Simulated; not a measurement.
# BeGe (triplet): from Hartree-Fock to the top rungs at distance Ge1–Be2 = 3.504 Å, cc-pVDZ

Aim: climb from Hartree-Fock through coupled cluster and multireference methods for BeGe (triplet) at one geometry and basis, and see what each rung misses.

Method: cc-pVDZ, core rule «outside noble gas», up to 15 orbitals frozen; program: unnamed code, Gaussian basis.

To be run: UHF; CCSD(T) on ROHF; CCSD(T) on UHF; BCCD(T) on ROHF; CISD as a restricted active space (open shells left free, so some higher excitations enter); CCSDT(Q) on ROHF; CCSDT(Q) on UHF; CASSCF and MRCISD+Q, 4 electrons in 4 orbitals; CASSCF and NEVPT2, 4 electrons in 4 orbitals; CASSCF and MRCISD+Q, 6 electrons in 8 orbitals; CASSCF and NEVPT2, 6 electrons in 8 orbitals; Full CI.

22 further runs of the same task are left out: 4 for a known fault of the program, 15 that didn't finish, 3 set aside as unsound or not needed. Runs told in other sessions of the task aren't counted.

## 1. What is computed

The geometry derives from a PBE0/def2-TZVP stationary point (not a proven minimum). One bond is set to the value named and the two fragments are kept rigid. No spin-orbit coupling is included. The filled d shell of Ge may be among the frozen orbitals whatever the setting's name suggests.

2 atoms, charge 0, spin multiplicity 3.

Atoms are counted from 1 here; the program's logs count them from 0.

No contacts short enough for the rule that draws bonds.

In the tables R marks a restricted open-shell determinant and U an unrestricted one; 'pair' is the active space of 4 electrons in 4 orbitals; 'valence' is the active space of 6 electrons in 8 orbitals; energies count from the table's Hartree-Fock row.

## 2. UHF

in.yaml reads:

```yaml
crystal:
  periodic: [false, false, false]
  atoms:
    - {symbol: Ge, position_ang: [0.000000, 0.000000, 0.000000]}
    - {symbol: Be, position_ang: [0.000000, 0.000000, 3.504000]}
basis:
  gaussian: {orbitals: cc-pVDZ}
magnetization: {spin_polarized: true, initial_magnetization: 2}
hamiltonian: {xc: hf}
output: {orbitals: {seedname: orbitals}}
```

Run with:

```sh
> dft run in.yaml --threads 1 --pin off --events-out ev --progress --plain --max-ram 2393MiB
```

The program printed:

```text
Functional definition: HF
  name "HF"
  cite "Fock, Z. Phys. 61, 126 (1930) doi:10.1007/BF01340294"
  parent pbe
  exchange = exact_x
  correlation = 0
459 factors; integrals over basis functions are off by at most 9.3e-4 eV
mean field evaluation 1: about -56867.8949 eV, gradient 3.8e0 eV
mean field evaluation 2: about -56867.8974 eV, gradient 3.8e0 eV
mean field evaluation 4: about -56868.1513 eV, gradient 2.4e-1 eV
mean field evaluation 8: about -56868.1554 eV, gradient 1.5e-1 eV
mean field evaluation 16: about -56868.2188 eV, gradient 2.7e-4 eV
mean field evaluation 32: about -56868.0930 eV, gradient 5.7e-1 eV
mean field evaluation 64: about -56868.1258 eV, gradient 1.7e-1 eV
mean field evaluation 96: about -56867.6805 eV, gradient 2.1e0 eV
mean field evaluation 128: about -56860.5076 eV, gradient 6.9e0 eV
mean field evaluation 160: about -56868.0538 eV, gradient 4.7e-1 eV
mean field evaluation 192: about -56868.1436 eV, gradient 1.6e-2 eV
mean field -56868.21875602 eV, -2089.8684926206 hartree, gradient 6.2e-6 eV, S^2 2.295066; 5 other end points of the search recorded, 0 dependent functions left out
reference -56868.21875602 eV, -2089.8684926206 hartree; 19, 17 occupied and 22, 24 virtual orbitals, 459 factors
Total energy: -56868.21875602 eV, -2089.8684926206 hartree
```

It took 2 s on 1 thread of Arm Neoverse V1, shared host.

From the report: ⟨S²⟩ of the determinant 2.295 (pure triplet: 2.00).

## 3. CCSD(T) on ROHF

in.yaml reads:

```yaml
crystal:
  periodic: [false, false, false]
  atoms:
    - {symbol: Ge, position_ang: [0.000000, 0.000000, 0.000000]}
    - {symbol: Be, position_ang: [0.000000, 0.000000, 3.504000]}
basis:
  gaussian: {orbitals: cc-pVDZ}
magnetization: {spin_polarized: false, initial_magnetization: 2}
correlation: {method: ccsd_t, electrons: outside_noble_gas}
```

The command is unchanged.

The program printed (excerpt; [...] marks lines left out):

```text
Functional definition: HF
  name "HF"
  cite "Fock, Z. Phys. 61, 126 (1930) doi:10.1007/BF01340294"
  parent pbe
[...]
459 factors; integrals over basis functions are off by at most 9.3e-4 eV
[...]
mean field -56868.05311488 eV, -2089.8624054210 hartree, gradient 2.4e-6 eV, S^2 2.000000; 14 other end points of the search recorded, 0 dependent functions left out
[...]
determinant -56868.05311488 eV, -2089.8624054210 hartree, with singles and doubles -56870.92541676 eV, -2089.9679605680 hartree
determinant -56867.91113302 eV, -2089.8571876840 hartree, with singles and doubles -56870.82022397 eV, -2089.9640948043 hartree
determinant -56865.13514954 eV, -2089.7551721728 hartree, with singles and doubles -56867.52011152 eV, -2089.8428179089 hartree
determinant -56864.79724056 eV, -2089.7427542467 hartree, with singles and doubles -56867.08617386 eV, -2089.8268709939 hartree
determinant -56864.68676306 eV, -2089.7386942734 hartree, with singles and doubles -56868.04972089 eV, -2089.8622806940 hartree
determinant -56863.67123422 eV, -2089.7013742768 hartree, with singles and doubles -56867.14942522 eV, -2089.8291954386 hartree
determinant -56868.05311488 eV, -2089.8624054210 hartree, with singles and doubles -56870.92493876 eV, -2089.9679430018 hartree
determinant -56867.91113302 eV, -2089.8571876840 hartree, with singles and doubles -56870.82013776 eV, -2089.9640916363 hartree
15 core orbitals not correlated: weight in the atoms' cores, before any rotation towards them, 1.000 or more for the frozen orbitals, at most 0.000 for the correlated occupied ones
reference -56868.05311488 eV, -2089.8624054210 hartree; 4, 2 occupied and 22, 24 virtual orbitals, 459 factors
second order -1.90237133 eV of doubles, -0.05643418 eV of singles
cycle   1  -2.87182579 eV  change   -1.9e-6 eV  update   2.5e-6
perturbative correction -0.04134348 eV, -0.0015193447 hartree
Total energy: -56870.96628415 eV, -2089.9694624170 hartree
```

It took 7 s on 1 thread of Arm Neoverse V1, shared host.

From the report: correlation -2.9132 eV; T1 0.022; largest double amplitude 0.12.

## 4. CCSD(T) on UHF

in.yaml: that of step 3 with these lines changed.

```diff
@@ -7,3 +7,3 @@
   gaussian: {orbitals: cc-pVDZ}
-magnetization: {spin_polarized: false, initial_magnetization: 2}
+magnetization: {spin_polarized: true, initial_magnetization: 2}
 correlation: {method: ccsd_t, electrons: outside_noble_gas}
```

Same command.

The program printed (excerpt; [...] marks lines left out):

```text
Functional definition: HF
  name "HF"
  cite "Fock, Z. Phys. 61, 126 (1930) doi:10.1007/BF01340294"
  parent pbe
[...]
459 factors; integrals over basis functions are off by at most 9.3e-4 eV
[...]
mean field -56868.21875602 eV, -2089.8684926206 hartree, gradient 8.1e-6 eV, S^2 2.295066; 24 other end points of the search recorded, 0 dependent functions left out
determinant -56868.21875602 eV, -2089.8684926206 hartree, with singles and doubles -56870.93059278 eV, -2089.9681507833 hartree
determinant -56868.14482770 eV, -2089.8657758048 hartree, with singles and doubles -56870.93253740 eV, -2089.9682222469 hartree
determinant -56868.11881940 eV, -2089.8648200174 hartree, with singles and doubles -56870.82728407 eV, -2089.9643542585 hartree
determinant -56866.40308702 eV, -2089.8017680155 hartree, with singles and doubles -56868.26862358 eV, -2089.8703252198 hartree
[...]
determinant -56864.98784180 eV, -2089.7497587129 hartree, with singles and doubles -56868.16530987 eV, -2089.8665285109 hartree
determinant -56868.21875602 eV, -2089.8684926206 hartree, with singles and doubles -56870.93427404 eV, -2089.9682860671 hartree
determinant -56868.14482770 eV, -2089.8657758048 hartree, with singles and doubles -56870.93317984 eV, -2089.9682458561 hartree
determinant -56868.11881940 eV, -2089.8648200174 hartree, with singles and doubles -56870.83009867 eV, -2089.9644576929 hartree
15 core orbitals not correlated: weight in the atoms' cores, before any rotation towards them, 1.000 or more for the frozen orbitals, at most 0.000 for the correlated occupied ones
reference -56868.14482770 eV, -2089.8657758048 hartree; 4, 2 occupied and 22, 24 virtual orbitals, 459 factors
second order -1.76382495 eV of doubles, -0.00000000 eV of singles
cycle   1  -2.78835323 eV  change   -1.1e-6 eV  update   3.8e-6
perturbative correction -0.04109143 eV, -0.0015100824 hartree
Total energy: -56870.97427236 eV, -2089.9697559785 hartree
```

Run time: 16 s. Hardware: 1 thread of Arm Neoverse V1, shared host.

From the report: ⟨S²⟩ of the determinant 2.143 (pure triplet: 2.00); correlation -2.8294 eV; T1 0.070; largest double amplitude 0.13.

## 5. BCCD(T) on ROHF

in.yaml reads:

```yaml
crystal:
  periodic: [false, false, false]
  atoms:
    - {symbol: Ge, position_ang: [0.000000, 0.000000, 0.000000]}
    - {symbol: Be, position_ang: [0.000000, 0.000000, 3.504000]}
basis:
  gaussian: {orbitals: cc-pVDZ}
magnetization: {spin_polarized: false, initial_magnetization: 2}
correlation: {method: bccd_t, electrons: outside_noble_gas}
```

The command is unchanged.

The program printed (excerpt; [...] marks lines left out):

```text
Functional definition: HF
  name "HF"
  cite "Fock, Z. Phys. 61, 126 (1930) doi:10.1007/BF01340294"
  parent pbe
[...]
459 factors; integrals over basis functions are off by at most 9.3e-4 eV
[...]
mean field -56868.05311488 eV, -2089.8624054210 hartree, gradient 2.4e-6 eV, S^2 2.000000; 14 other end points of the search recorded, 0 dependent functions left out
[...]
determinant -56868.05311488 eV, -2089.8624054210 hartree, with singles and doubles -56870.92541676 eV, -2089.9679605680 hartree
determinant -56867.91113302 eV, -2089.8571876840 hartree, with singles and doubles -56870.82022397 eV, -2089.9640948043 hartree
determinant -56865.13514954 eV, -2089.7551721728 hartree, with singles and doubles -56867.52011152 eV, -2089.8428179089 hartree
determinant -56864.79724056 eV, -2089.7427542467 hartree, with singles and doubles -56867.08617386 eV, -2089.8268709939 hartree
[...]
determinant -56863.67123422 eV, -2089.7013742768 hartree, with singles and doubles -56867.14942522 eV, -2089.8291954386 hartree
determinant -56868.05311488 eV, -2089.8624054210 hartree, with singles and doubles -56870.92493876 eV, -2089.9679430018 hartree
determinant -56867.91113302 eV, -2089.8571876840 hartree, with singles and doubles -56870.82013776 eV, -2089.9640916363 hartree
15 core orbitals not correlated: weight in the atoms' cores, before any rotation towards them, 1.000 or more for the frozen orbitals, at most 0.000 for the correlated occupied ones
reference -56868.05311488 eV, -2089.8624054210 hartree; 4, 2 occupied and 22, 24 virtual orbitals, 459 factors
second order -1.90237133 eV of doubles, -0.05643418 eV of singles
cycle   1  -2.87476764 eV  change   -2.9e-3 eV  update   2.4e-3
[...]
cycle  10  -2.87246361 eV  change    4.2e-6 eV  update   3.7e-6
perturbative correction -0.04078944 eV, -0.0014989842 hartree
Total energy: -56870.96636793 eV, -2089.9694654958 hartree
```

It took 8 s on 1 thread of Arm Neoverse V1, shared host.

From the report: correlation -2.9133 eV; largest double amplitude 0.12.

## 6. CISD as a restricted active space (open shells left free, so some higher excitations enter)

in.yaml: that of step 5 with these lines changed.

```diff
@@ -8,2 +8,2 @@
 magnetization: {spin_polarized: false, initial_magnetization: 2}
-correlation: {method: bccd_t, electrons: outside_noble_gas}
+correlation: {active_space: {ras: {orbitals: [2, 2, 22], electrons: 6, max_holes: 2, max_particles: 2}, fixed_orbitals: true}}
```

Same command.

The program printed (excerpt; [...] marks lines left out):

```text
Functional definition: HF
  name "HF"
  cite "Fock, Z. Phys. 61, 126 (1930) doi:10.1007/BF01340294"
  parent pbe
[...]
459 factors; integrals over basis functions are off by at most 9.3e-4 eV
[...]
mean field -56868.05311488 eV, -2089.8624054210 hartree, gradient 2.4e-6 eV, S^2 2.000000; 11 other end points of the search recorded, 0 dependent functions left out
reference -56868.05311488 eV, -2089.8624054210 hartree; 19, 17 occupied and 22, 24 virtual orbitals, 459 factors
state -56870.74279513 eV, -2089.9612493471 hartree
Total energy: -56870.74279513 eV, -2089.9612493471 hartree
```

Run time: 2.3 s. Hardware: 1 thread of Arm Neoverse V1, shared host.

From the report: 5,020 determinants.

## 7. CCSDT(Q) on ROHF

in.yaml: that of step 6 with these lines changed.

```diff
@@ -8,2 +8,2 @@
 magnetization: {spin_polarized: false, initial_magnetization: 2}
-correlation: {active_space: {ras: {orbitals: [2, 2, 22], electrons: 6, max_holes: 2, max_particles: 2}, fixed_orbitals: true}}
+correlation: {method: ccsdt_q, electrons: outside_noble_gas}
```

Launched as before.

The program printed (excerpt; [...] marks lines left out):

```text
Functional definition: HF
  name "HF"
  cite "Fock, Z. Phys. 61, 126 (1930) doi:10.1007/BF01340294"
  parent pbe
[...]
755 factors; integrals over basis functions are off by at most 1.5e-7 eV
[...]
mean field -56868.05311976 eV, -2089.8624056002 hartree, gradient 2.3e-6 eV, S^2 2.000000; 15 other end points of the search recorded, 0 dependent functions left out
[...]
determinant -56868.05311976 eV, -2089.8624056002 hartree, with singles and doubles -56870.92548998 eV, -2089.9679632590 hartree
determinant -56867.91113828 eV, -2089.8571878771 hartree, with singles and doubles -56870.82029837 eV, -2089.9640975386 hartree
determinant -56865.13523425 eV, -2089.7551752858 hartree, with singles and doubles -56867.52016918 eV, -2089.8428200278 hartree
determinant -56864.79734953 eV, -2089.7427582512 hartree, with singles and doubles -56867.08627302 eV, -2089.8268746379 hartree
[...]
determinant -56863.67126056 eV, -2089.7013752448 hartree, with singles and doubles -56867.14948103 eV, -2089.8291974895 hartree
determinant -56868.05311976 eV, -2089.8624056002 hartree, with singles and doubles -56870.92501225 eV, -2089.9679457028 hartree
determinant -56867.91113828 eV, -2089.8571878771 hartree, with singles and doubles -56870.82021099 eV, -2089.9640943275 hartree
15 core orbitals not correlated: weight in the atoms' cores, before any rotation towards them, 1.000 or more for the frozen orbitals, at most 0.000 for the correlated occupied ones
reference -56868.05311976 eV, -2089.8624056002 hartree; 4, 2 occupied and 22, 24 virtual orbitals, 755 factors
second order -1.90242179 eV of doubles, -0.05643422 eV of singles
cycle   1  -2.51677508 eV  change   -5.6e-1 eV  update   9.0e-2
[...]
cycle  22  -2.92805260 eV  change    3.1e-7 eV  update   5.5e-7
perturbative correction -0.00204723 eV, -0.0000752344 hartree
Total energy: -56870.98321959 eV, -2089.9700847830 hartree
```

Run time: 13 s. Hardware: 1 thread of Arm Neoverse V1, shared host.

From the report: correlation -2.9301 eV; T1 0.022; largest double amplitude 0.12.

## 8. CCSDT(Q) on UHF

in.yaml: that of step 7 with these lines changed.

```diff
@@ -7,3 +7,3 @@
   gaussian: {orbitals: cc-pVDZ}
-magnetization: {spin_polarized: false, initial_magnetization: 2}
+magnetization: {spin_polarized: true, initial_magnetization: 2}
 correlation: {method: ccsdt_q, electrons: outside_noble_gas}
```

Launched as before.

The program printed (excerpt; [...] marks lines left out):

```text
Functional definition: HF
  name "HF"
  cite "Fock, Z. Phys. 61, 126 (1930) doi:10.1007/BF01340294"
  parent pbe
[...]
755 factors; integrals over basis functions are off by at most 1.5e-7 eV
[...]
mean field -56868.21878354 eV, -2089.8684936320 hartree, gradient 2.8e-6 eV, S^2 2.295118; 24 other end points of the search recorded, 0 dependent functions left out
determinant -56868.21878354 eV, -2089.8684936320 hartree, with singles and doubles -56870.93066443 eV, -2089.9681534163 hartree
determinant -56868.14484184 eV, -2089.8657763247 hartree, with singles and doubles -56870.93260701 eV, -2089.9682248050 hartree
determinant -56868.11884260 eV, -2089.8648208701 hartree, with singles and doubles -56870.82735703 eV, -2089.9643569396 hartree
determinant -56866.40317484 eV, -2089.8017712427 hartree, with singles and doubles -56868.26869452 eV, -2089.8703278265 hartree
[...]
determinant -56868.21878354 eV, -2089.8684936320 hartree, with singles and doubles -56870.93434727 eV, -2089.9682887585 hartree
determinant -56868.14484184 eV, -2089.8657763247 hartree, with singles and doubles -56870.93325132 eV, -2089.9682484828 hartree
determinant -56868.11884260 eV, -2089.8648208701 hartree, with singles and doubles -56870.83017216 eV, -2089.9644603937 hartree
15 core orbitals not correlated: weight in the atoms' cores, before any rotation towards them, 1.000 or more for the frozen orbitals, at most 0.000 for the correlated occupied ones
reference -56868.14484184 eV, -2089.8657763247 hartree; 4, 2 occupied and 22, 24 virtual orbitals, 755 factors
second order -1.76378372 eV of doubles, -0.00000000 eV of singles
cycle   1  -2.29192680 eV  change   -5.3e-1 eV  update   9.3e-2
[...]
cycle  25  -2.84466121 eV  change   -3.2e-8 eV  update   6.9e-7
perturbative correction -0.00222102 eV, -0.0000816210 hartree
Total energy: -56870.99172407 eV, -2089.9703973170 hartree
```

Run time: 20 s. Hardware: 1 thread of Arm Neoverse V1, shared host.

From the report: ⟨S²⟩ of the determinant 2.143 (pure triplet: 2.00); correlation -2.8469 eV; T1 0.072; largest double amplitude 0.13.

## 9. CASSCF and MRCISD+Q, 4 electrons in 4 orbitals

in.yaml reads:

```yaml
crystal:
  periodic: [false, false, false]
  atoms:
    - {symbol: Ge, position_ang: [0.000000, 0.000000, 0.000000]}
    - {symbol: Be, position_ang: [0.000000, 0.000000, 3.504000]}
basis:
  gaussian: {orbitals: cc-pVDZ}
magnetization: {spin_polarized: false, initial_magnetization: 2}
correlation: {method: fic_mrcisd_q, electrons: outside_noble_gas, active_space: {window: {electrons: 4, orbitals: 4}}}
```

Same command.

The program printed (excerpt; [...] marks lines left out):

```text
Functional definition: HF
  name "HF"
  cite "Fock, Z. Phys. 61, 126 (1930) doi:10.1007/BF01340294"
  parent pbe
[...]
459 factors; integrals over basis functions are off by at most 9.3e-4 eV
[...]
mean field -56868.05311488 eV, -2089.8624054210 hartree, gradient 2.4e-6 eV, S^2 2.000000; 11 other end points of the search recorded, 0 dependent functions left out
reference -56868.05311488 eV, -2089.8624054210 hartree; 19, 17 occupied and 22, 24 virtual orbitals, 459 factors
state -56868.56049272 eV, -2089.8810512128 hartree
contracted CI cycle   1: correlation 0.00000000 eV, 0.0000000000 hartree, residual 7.94e0 eV
contracted CI cycle   2: correlation -2.06813682 eV, -0.0760026262 hartree, residual 1.66e0 eV
contracted CI cycle   3: correlation -2.20976300 eV, -0.0812072924 hartree, residual 7.55e-1 eV
contracted CI cycle   4: correlation -2.23202982 eV, -0.0820255829 hartree, residual 3.02e-1 eV
[...]
contracted CI cycle   6: correlation -2.41402396 eV, -0.0887137442 hartree, residual 3.41e-2 eV
contracted CI cycle   7: correlation -2.41407991 eV, -0.0887158003 hartree, residual 1.75e-2 eV
contracted CI cycle   8: correlation -2.41409286 eV, -0.0887162764 hartree, residual 6.78e-3 eV
contracted CI cycle   9: correlation -2.41409507 eV, -0.0887163574 hartree, residual 3.18e-3 eV
contracted CI cycle  10: correlation -2.41409544 eV, -0.0887163713 hartree, residual 1.32e-3 eV
contracted CI cycle  11: correlation -2.41409551 eV, -0.0887163736 hartree, residual 5.30e-4 eV
contracted CI cycle  12: correlation -2.41409552 eV, -0.0887163741 hartree, residual 2.18e-4 eV
state -56868.37090924 eV, -2089.8740841481 hartree; corrected -56871.08495822 eV, -2089.9738236085 hartree
state -56868.37090924 eV, -2089.8740841481 hartree; corrected -56871.08495822 eV, -2089.9738236085 hartree
WARN: the results are in doubt because another end's mean lies 0.190 eV lower, and its corrected mean 0.062 eV higher
Total energy: -56871.08495822 eV, -2089.9738236085 hartree
In doubt: another end's mean lies 0.190 eV lower, and its corrected mean 0.062 eV higher
```

Wall time 4.6 s (1 thread of Arm Neoverse V1, shared host).

From the report: 10 determinants; active occupations 1.97, 1.00, 1.00, 0.03. Mind the lines of doubt at the end of the log.

## 10. CASSCF and NEVPT2, 4 electrons in 4 orbitals

in.yaml: that of step 9 with these lines changed.

```diff
@@ -8,2 +8,2 @@
 magnetization: {spin_polarized: false, initial_magnetization: 2}
-correlation: {method: fic_mrcisd_q, electrons: outside_noble_gas, active_space: {window: {electrons: 4, orbitals: 4}}}
+correlation: {method: sc_nevpt2, electrons: outside_noble_gas, active_space: {window: {electrons: 4, orbitals: 4}}}
```

Same command.

The program printed (excerpt; [...] marks lines left out):

```text
Functional definition: HF
  name "HF"
  cite "Fock, Z. Phys. 61, 126 (1930) doi:10.1007/BF01340294"
  parent pbe
[...]
459 factors; integrals over basis functions are off by at most 9.3e-4 eV
[...]
mean field -56868.05311488 eV, -2089.8624054210 hartree, gradient 2.4e-6 eV, S^2 2.000000; 11 other end points of the search recorded, 0 dependent functions left out
reference -56868.05311488 eV, -2089.8624054210 hartree; 19, 17 occupied and 22, 24 virtual orbitals, 459 factors
state -56868.56049272 eV, -2089.8810512128 hartree
state -56868.56049272 eV, -2089.8810512128 hartree; corrected -56870.09990868 eV, -2089.9376237059 hartree
state -56868.37090924 eV, -2089.8740841481 hartree
state -56868.37090924 eV, -2089.8740841481 hartree; corrected -56870.12477003 eV, -2089.9385373435 hartree
state -56868.37090924 eV, -2089.8740841481 hartree; corrected -56870.12477003 eV, -2089.9385373435 hartree
WARN: the results are in doubt because another end's mean lies 0.190 eV lower, and its corrected mean 0.025 eV higher
Total energy: -56870.12477003 eV, -2089.9385373435 hartree
In doubt: another end's mean lies 0.190 eV lower, and its corrected mean 0.025 eV higher
```

Wall time 4.3 s (1 thread of Arm Neoverse V1, shared host).

From the report: 10 determinants; active occupations 1.97, 1.00, 1.00, 0.03. Mind the lines of doubt at the end of the log.

(Continued in part 2 of 2.)
